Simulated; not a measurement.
# ZnO: stress in a strained cell

Aim: deform ZnO (zz strain of -1 %) and compute stress, forces and field gradients with LAPW, PAW and all-electron datasets made for the crystal.

Program: an electronic-structure code. Level of theory: DFT LDA, scalar-relativistic. These are calculated values, not measurements.

## (1) Starting point

The structure is hexagonal, space group P6_3mc (No. 186). The conventional cell has a = 3.249 Å, b = 3.249 Å, c = 5.204 Å, α = 90.00°, β = 90.00°, γ = 120.00°. Zn (site symmetry 3m) has 4 O at 1.97 to 1.99 Å in its first shell of neighbours. O (site symmetry 3m) has 4 Zn at 1.97 to 1.99 Å in its first shell of neighbours.

Structure file:

```xyz
4
Lattice="3.2494 0.0000 0.0000 -1.6247 2.8141 0.0000 0.0000 0.0000 5.2038" Properties=species:S:1:pos:R:3 pbc="T T T"
Zn    0.0000    1.8760    0.0000
Zn    1.6247    0.9380    2.6019
O     0.0000    1.8760    1.9884
O     1.6247    0.9380    4.5903
```

Atoms are numbered in the order of the input: Zn1, Zn2, O3, O4.

## (2) After the deformation

Space group P6_3mc before, P6_3mc after.

## (3) All-electron LAPW

Input file input.yaml:

```yaml
crystal:
  lattice:
    - [3.2493987239, 0.0, 0.0]
    - [-1.6246993619, 2.8140618419, 0.0]
    - [0.0, 0.0, 5.151762]
  atoms:
    - { symbol: Zn, position: [0.3333333333, 0.6666666667, 0.0] }
    - { symbol: Zn, position: [0.6666666667, 0.3333333333, 0.5] }
    - { symbol: O, position: [0.3333333333, 0.6666666667, 0.3821] }
    - { symbol: O, position: [0.6666666667, 0.3333333333, 0.8821] }
kpoints:
  mp_grid: { grid: [8, 8, 5] }
  band_path:
    path:
      - [0.0, 0.0, 0.0]
      - [0.5, 0.0, 0.0]
      - [0.3333333333, 0.3333333333, 0.0]
      - [0.0, 0.0, 0.0]
      - [0.0, 0.0, 0.5]
      - [0.5, 0.0, 0.5]
      - [0.3333333333, 0.3333333333, 0.5]
      - [0.0, 0.0, 0.5]
      - [0.5, 0.0, 0.5]
    npoints: 5
scf:
  occupations: { method: fermi_dirac, width: 0.01 }
hamiltonian:
  xc: lda
  pseudopotentials: { kind: all_electron, lapw: { basis_error: 0.0005 } }
output:
  forces: true
  stress: true
  eigenvalues: true
```

The run is started by

```
$ dft run input.yaml --threads 1 --pin off --max-ram 4096MiB --backend cpu --events-out ev --progress --plain --runs-dir out
```

Standard output:

```text
LAPW: plane waves up to 11.046 Å⁻¹, error target 5.0e-4 eV per atom; small_component_spin mean_spin; O in spheres of 0.885 Å, 8 of its electrons in bands, Dirac shells []; Zn in spheres of 1.083 Å, 20 of its electrons in bands, Dirac shells []
Engine: dft
Pseudopotentials: kind: all_electron
Pseudopotential: Zn, LAPW, valence charge 20, Koelling and Harmon's equation, gaussian nucleus
Pseudopotential: O, LAPW, valence charge 8, Koelling and Harmon's equation, gaussian nucleus
Functional definition: SPW92
  exchange = slater_x
  correlation = pw_c
Crystal: 4 atoms, lattice volume = 47.108 Å³
Basis set: ecut = 464.8480469719893 eV, 1087 PW (Γ), exchange–correlation at level 2
Bands: 34, of which v1, the nominal top of the filled ones, is band 28 counted from 1 (27 counted from 0)
Symmetry: 12 space group operations
Space group: P63mc (ITA 186), of the structure as read, at distance tolerance 3.6e-5 Å
k-points: 30 of 320 (time reversal used)
Non-local potential: Zn, projectors of the file, none
Non-local potential: O, projectors of the file, none
Initial density: superposition of atomic densities (chi_scale 0.1, normalization cell, long waves kept (reshape's long-wave potential 0.00 eV rms))
Initial wavefunctions: plane waves of lowest kinetic energy (no species holds an atomic orbital)
Functional: x = slater, c = lda
iter 1 solved again at ethr=1.20e-2 eV; its pass at ethr=1.00e-1 eV (dr2=6.72e0 eV) is discarded
SCF iter   1: F=—  HF=-101677.156368 eV  |F-HF|=—  |Δ(HF+E_count)|=         —  Δρ=1.08e-1  dr2=6.73e0  ethr=1.20e-2  ⟨swp⟩=2.0  Hψ=6450  notcnv=0
preconditioner: auto → Resta (q_TF=auto, 2.808 Å⁻¹)  ε∞=6.3  [insulator: Δε(μ)=1.618 eV  Ē_g=14.057 eV  σ=0.010 eV  W_gap=1.00  n_scr=22 (ndim 8)  ℏωp=32.5 eV  f_vac=0.041  D(μ)=0.00/eV (n_scr^D=0)  ε∞_Penn≈6.3]
iter 2 solved again at ethr=2.68e-4 eV; its pass at ethr=1.20e-2 eV (dr2=1.50e-1 eV) is discarded
SCF iter   2: F=—  HF=-101674.455360 eV  |F-HF|=—  |Δ(HF+E_count)|=    2.70e0  Δρ=2.28e-2  dr2=1.49e-1  ethr=2.68e-4  ⟨swp⟩=2.0  Hψ=5410  notcnv=0
SCF iter   3: F=—  HF=-101674.235360 eV  |F-HF|=—  |Δ(HF+E_count)|=   2.20e-1  Δρ=2.58e-2  dr2=4.30e-1  ethr=2.67e-4  ⟨swp⟩=3.0  Hψ=3356  notcnv=0
SCF iter   4: F=—  HF=-101674.213815 eV  |F-HF|=—  |Δ(HF+E_count)|=         —  Δρ=7.76e-3  dr2=3.69e-2  ethr=2.67e-4  ⟨swp⟩=2.9  Hψ=3188  notcnv=0
the basis was enlarged: its passes take 334.5 KiB over the memory plan, 1 of 1 planned eigensolver slots
SCF iter   5: F=—  HF=-101674.108704 eV  |F-HF|=—  |Δ(HF+E_count)|=   1.05e-1  Δρ=3.41e-3  dr2=3.06e-3  ethr=6.59e-5  ⟨swp⟩=3.0  Hψ=3181  notcnv=0
SCF iter   6: F=—  HF=-101674.107103 eV  |F-HF|=—  |Δ(HF+E_count)|=   1.60e-3  Δρ=1.12e-3  dr2=8.83e-4  ethr=5.47e-6  ⟨swp⟩=3.0  Hψ=3201  notcnv=0
SCF iter   7: F=—  HF=-101674.106964 eV  |F-HF|=—  |Δ(HF+E_count)|=   1.39e-4  Δρ=2.67e-4  dr2=4.84e-5  ethr=1.58e-6  ⟨swp⟩=2.0  Hψ=2910  notcnv=0
SCF iter   8: F=—  HF=-101674.106968 eV  |F-HF|=—  |Δ(HF+E_count)|=   4.29e-6  Δρ=3.26e-5  dr2=6.84e-7  ethr=8.64e-8  ⟨swp⟩=2.8  Hψ=2969  notcnv=0
SCF iter   9: F=-101674.106968 eV  HF=-101674.106968 eV  |F-HF|=1.27e-8  |Δ(HF+E_count)|=   1.17e-8  Δρ=6.81e-6  dr2=2.65e-8  ethr=1.22e-9  ⟨swp⟩=2.0  Hψ=2910  notcnv=0
SCF 1 converged in 9 iterations: F = -101674.106968 eV  dr2 = 2.65e-8
NSCF: frozen V_eff on 41 k-points
SCF converged after 9 iterations
Free energy (F): -101674.106968 eV
Harris-Foulkes:  -101674.106968 eV  (|F-HF|=1.27e-8)
Internal energy: -101674.106968 eV  (E = F + TS)
E sigma→0 (E₀):  -101674.106968 eV
Fermi energy:    9.179273 eV
--- Per-component energies (eV) ---
  E_band       = -3125.390339
  E_kinetic    = 103410.919996
  E_xc         = -4193.952748
  E_electrostatic = -200891.074216  (all electrons and nuclei)
  E_smearing   = -0.000000  (= −TS)
  E_closure    = 0.000000  (closes the sum)
  E_atoms      = -101652.898813  (free atoms, spherical and without spin; not in F)
  Σ components = -101674.106968   (vs F -101674.106968, Δ=0.00e0)
  Basis errors (estimates in eV, not in F): energy 2.1e-4 per atom: plane waves 1.9e-4 (1.2e-4 summed), levels above the bands 0.0e0, relativity 6.3e-9, radial functions 1.6e-5, core shells 1.6e-9; eigenvalues (radial functions only) 3.1e-6; not estimated: angular momenta, meshes, grids; target (lapw.basis_error) 5.0e-4; muffin-tin radii O 0.885 Å, Zn 1.083 Å
--- Forces (eV/Å), atoms counted from 1 ---
  atom   1  Zn    -0.00000000    -0.00000000    -0.03788344
  atom   2  Zn     0.00000000     0.00000000    -0.03788344
  atom   3  O     -0.00000000     0.00000000     0.03788350
  atom   4  O      0.00000000     0.00000000     0.03788350
  max |Σ_I F_I| component: 1.27e-7 eV/Å
--- Stress (GPa, compression-positive) ---
       -6.633344      -0.000000       0.000000
       -0.000000      -6.633344       0.000000
        0.000000       0.000000      -3.854470
  P = ⅓ Tr σ = -5.7071 GPa (-57.071 kbar)
--- Band table (eV; the first three rows and the last of 30) ---
  k-point 0: bands = ["-492.1969", "-492.1969", "-113.8203", "-113.8201", "-68.4797", "-68.4760", "-68.4704", "-68.4704", "-68.4698", "-68.4698", "-9.0789", "-8.2706", "2.9675", "2.9675", "3.0497", "3.0844", "3.1577", "3.1577", "4.1541", "4.1541", "4.3819", "4.3819", "4.6760", "7.9598", "7.9598", "8.7150", "8.7882", "8.7882", "9.5634", "13.8748", "17.0446", "21.4152", "21.4152", "22.7200"]
  k-point 1: bands = ["-492.1969", "-492.1969", "-113.8202", "-113.8201", "-68.4793", "-68.4764", "-68.4704", "-68.4704", "-68.4698", "-68.4698", "-9.0058", "-8.3519", "2.9136", "2.9710", "2.9760", "2.9760", "3.1288", "3.1288", "4.1845", "4.1845", "4.3699", "4.3699", "5.1342", "7.9970", "8.0405", "8.0405", "8.7111", "8.7111", "10.4119", "13.5813", "17.3088", "21.4212", "21.4212", "21.6362"]
  k-point 2: bands = ["-492.1969", "-492.1969", "-113.8202", "-113.8201", "-68.4784", "-68.4773", "-68.4702", "-68.4702", "-68.4700", "-68.4700", "-8.8104", "-8.5607", "2.7633", "2.8181", "3.0074", "3.0074", "3.0652", "3.0652", "4.2559", "4.2559", "4.3273", "4.3273", "6.0539", "7.0402", "8.2507", "8.2507", "8.5071", "8.5071", "11.6349", "12.7713", "18.1596", "19.6597", "21.5456", "21.5456"]
  k-point 29: bands = ["-492.1969", "-492.1969", "-113.8201", "-113.8200", "-68.4779", "-68.4777", "-68.4719", "-68.4717", "-68.4714", "-68.4712", "-8.1747", "-8.1418", "2.8488", "2.8940", "3.1783", "3.3412", "3.6756", "3.6798", "4.1980", "4.2265", "4.6233", "4.6683", "4.9782", "5.0801", "5.8922", "6.4715", "7.4089", "7.6086", "15.7988", "16.1383", "16.9408", "17.3876", "17.7116", "18.2821"]
```

Wall time 17 s (1 thread of AMD EPYC 9R45 (Zen 5), shared host); peak memory 0.47 GiB.

This run gives: pressure -5.71 GPa; gap 0.78 eV, direct at Γ; largest force 0.038 eV/Å.

## (4) Frozen-core PAW

Input file input.yaml:

```yaml
crystal:
  lattice:
    - [3.2493987239, 0.0, 0.0]
    - [-1.6246993619, 2.8140618419, 0.0]
    - [0.0, 0.0, 5.151762]
  atoms:
    - { symbol: Zn, position: [0.3333333333, 0.6666666667, 0.0] }
    - { symbol: Zn, position: [0.6666666667, 0.3333333333, 0.5] }
    - { symbol: O, position: [0.3333333333, 0.6666666667, 0.3821] }
    - { symbol: O, position: [0.6666666667, 0.3333333333, 0.8821] }
kpoints:
  mp_grid: { grid: [8, 8, 5] }
scf:
  occupations: { method: fermi_dirac, width: 0.01 }
hamiltonian:
  xc: lda
  pseudopotentials: { kind: paw }
output:
  forces: true
  stress: true
  eigenvalues: true
  efg: { contact_densities: true }
```

The run is started by

```
$ dft run input.yaml --threads 1 --pin off --max-ram 4096MiB --backend cpu --events-out ev --progress --plain --runs-dir out
```

Standard output:

```text
[... 1 set-up line as earlier in the session ...]
Pseudopotentials: kind: paw
Pseudopotential: Zn, paw, valence charge 12, recommended cutoff 420 eV (normal)
Pseudopotential: O, paw, valence charge 6, recommended cutoff 420 eV (normal)
[... 3 set-up lines as earlier in the session ...]
Crystal: 4 atoms, lattice volume = 47.108 Å³
Basis set: ecut = 420 eV, 941 PW (Γ)
Bands: 22, of which v1, the nominal top of the filled ones, is band 18 counted from 1 (17 counted from 0)
[... 2 set-up lines as earlier in the session ...]
k-points: 30 of 320 (time reversal used)
Non-local potential: Zn, projectors of the file, l = 0: 2, l = 1: 2, l = 2: 3, l = 3: 1
Non-local potential: O, projectors of the file, l = 0: 2, l = 1: 2, l = 2: 1
PAW form: soft (Blöchl's): semilocal exchange-correlation on the pseudo side does not see the compensation charge
PAW frozen core: Zn, regenerated for the run's functional, and the local potential with it (the file was generated under x = pbe(κ = 0.804, μ = 0.2195149727645171), c = pbe(β = 0.06672455060314922))
PAW frozen core: O, regenerated for the run's functional, and the local potential with it (the file was generated under x = pbe(κ = 0.804, μ = 0.2195149727645171), c = pbe(β = 0.06672455060314922))
PAW one-centre angular grid: Zn, 590 points (default); XC on 64 Gauss nodes
PAW one-centre angular grid: O, 110 points (default); XC on 64 Gauss nodes
Initial density: superposition of atomic densities (neutral atoms: chi_scale 0, normalization atom), corrected by the library's trained network
Initial wavefunctions: pseudopotential atomic-orbital guess
[... 1 set-up line as earlier in the session ...]
SCF iter   1: F=—  HF=-7603.938327 eV  |F-HF|=—  |Δ(HF+E_count)|=         —  Δρ=1.86e-2  dr2=1.39e-1  ethr=1.77e-3  ⟨swp⟩=6.1  Hψ=2886  notcnv=0
preconditioner: auto → Resta (q_TF=auto, 2.609 Å⁻¹)  ε∞=7.7  [insulator: Δε(μ)=0.585 eV  Ē_g=12.562 eV  σ=0.010 eV  W_gap=1.00  n_scr=22 (ndim 8)  ℏωp=32.5 eV  f_vac=0.035  D(μ)=0.00/eV (n_scr^D=0)  ε∞_Penn≈7.7]
SCF iter   2: F=—  HF=-7603.902871 eV  |F-HF|=—  |Δ(HF+E_count)|=   3.55e-2  Δρ=3.81e-3  dr2=2.64e-3  ethr=3.85e-4  ⟨swp⟩=3.0  Hψ=1560  notcnv=0
SCF iter   3: F=—  HF=-7603.902144 eV  |F-HF|=—  |Δ(HF+E_count)|=   7.27e-4  Δρ=2.07e-3  dr2=1.15e-3  ethr=7.32e-6  ⟨swp⟩=2.0  Hψ=796  notcnv=0
SCF iter   4: F=—  HF=-7603.901795 eV  |F-HF|=—  |Δ(HF+E_count)|=   3.49e-4  Δρ=5.29e-4  dr2=7.28e-5  ethr=3.19e-6  ⟨swp⟩=3.0  Hψ=1316  notcnv=0
SCF iter   5: F=—  HF=-7603.901761 eV  |F-HF|=—  |Δ(HF+E_count)|=   3.49e-5  Δρ=1.71e-4  dr2=1.19e-5  ethr=2.02e-7  ⟨swp⟩=2.0  Hψ=1148  notcnv=0
SCF iter   6: F=—  HF=-7603.901765 eV  |F-HF|=—  |Δ(HF+E_count)|=   4.27e-6  Δρ=2.46e-5  dr2=3.30e-7  ethr=3.31e-8  ⟨swp⟩=2.3  Hψ=1155  notcnv=0
SCF iter   7: F=-7603.901765 eV  HF=-7603.901765 eV  |F-HF|=1.05e-8  |Δ(HF+E_count)|=   1.18e-7  Δρ=8.51e-6  dr2=3.63e-8  ethr=2.78e-10  ⟨swp⟩=4.1  Hψ=2390  notcnv=0
SCF 1 converged in 7 iterations: F = -7603.901765 eV  dr2 = 3.63e-8
SCF converged after 7 iterations
Free energy (F): -7603.901765 eV
Harris-Foulkes:  -7603.901765 eV  (|F-HF|=1.05e-8)
Internal energy: -7603.901765 eV  (E = F + TS)
E sigma→0 (E₀):  -7603.901765 eV
Fermi energy:    7.303586 eV
--- Per-component energies (eV) ---
  E_band       = 53.133790
  E_kinetic    = 609.890424
  E_local      = -3992.922476  (includes V_loc(G=0)·N_el)
  E_nonlocal   = 1344.013142
  E_hartree    = 1633.011877
  E_xc         = -413.692105
  E_vxc        = -290.648427  (∫ρ·V_xc dr)
  E_paw        = -3814.883673  (= ΣΔE_a)
  E_vpaw       = -883.236312  (= ΣTr[D̂ρ^β])
  E_aug_tail   = 0.004311  (compensation charges beyond the density's cutoff)
  E_ewald      = -2972.631391
  E_core_change = 3.308126  (= ΣΔE_core)
  E_smearing   = -0.000000  (= −TS)
  E_closure    = 0.000000  (closes the sum)
  Σ components = -7603.901765   (vs F -7603.901765, Δ=0.00e0)
--- Forces (eV/Å), atoms counted from 1 ---
  atom   1  Zn     0.00000000    -0.00000000    -0.03808561
  atom   2  Zn    -0.00000000     0.00000000    -0.03808561
  atom   3  O     -0.00000000     0.00000000     0.03805598
  atom   4  O     -0.00000000    -0.00000000     0.03805598
  max |Σ_I F_I| component: 5.93e-5 eV/Å
--- Stress (GPa, compression-positive) ---
       -6.664559      -0.000000       0.000000
       -0.000000      -6.664559       0.000000
        0.000000       0.000000      -3.875910
  P = ⅓ Tr σ = -5.7350 GPa (-57.350 kbar)
--- PAW observables at the nuclei: V_zz in 10²¹ V/m², potentials from the cell's mean, atoms counted from 1 ---
  atom   1  Zn V_zz =    +0.306272   η = 0.0000   by run symmetry: allowed
            electrostatic potential = -3944.929749 V   contact ρ = 165728.945215 e/Å³
  atom   2  Zn V_zz =    +0.306272   η = 0.0000   by run symmetry: allowed
            electrostatic potential = -3944.929749 V   contact ρ = 165728.945215 e/Å³
  atom   3  O  V_zz =    -0.461740   η = 0.0000   by run symmetry: allowed
            electrostatic potential = -623.381626 V   contact ρ = 2124.570959 e/Å³
  atom   4  O  V_zz =    -0.461740   η = 0.0000   by run symmetry: allowed
            electrostatic potential = -623.381626 V   contact ρ = 2124.570959 e/Å³
--- Band table (eV; the first three rows and the last of 30) ---
  k-point 0: bands = ["-10.9595", "-10.1498", "1.1042", "1.1042", "1.1865", "1.2056", "1.2944", "1.2944", "2.2953", "2.2953", "2.5231", "2.5231", "2.8162", "6.0876", "6.0876", "6.8433", "6.9183", "6.9183", "7.6819", "11.9970", "15.1610", "19.5425"]
  k-point 1: bands = ["-10.8864", "-10.2314", "1.0391", "1.1070", "1.1125", "1.1125", "1.2654", "1.2654", "2.3257", "2.3257", "2.5111", "2.5111", "3.2709", "6.1256", "6.1685", "6.1685", "6.8405", "6.8405", "8.5311", "11.7021", "15.4273", "19.5485"]
  k-point 2: bands = ["-10.6908", "-10.4408", "0.8933", "0.9516", "1.1440", "1.1440", "1.2018", "1.2018", "2.3972", "2.3972", "2.4687", "2.4687", "4.1872", "5.1712", "6.3793", "6.3793", "6.6362", "6.6362", "9.7533", "10.8901", "16.2804", "17.7822"]
  k-point 29: bands = ["-10.0543", "-10.0214", "0.9792", "1.0235", "1.3123", "1.4741", "1.8115", "1.8159", "2.3394", "2.3681", "2.7642", "2.8096", "3.1130", "3.2146", "4.0212", "4.5999", "5.5361", "5.7357", "13.9218", "14.2607", "15.0611", "15.5070"]
```

It took 1.6 s on 1 thread of AMD EPYC 9R45 (Zen 5), shared host; peak memory 0.43 GiB.

Result: pressure -5.74 GPa; gap on the k mesh 0.76 eV; largest force 0.038 eV/Å; Vzz Zn1 0.31 (η = 0.00), O3 -0.46 (η = 0.00) (10²¹ V/m²).

(Part 1 of 2 ends here.)
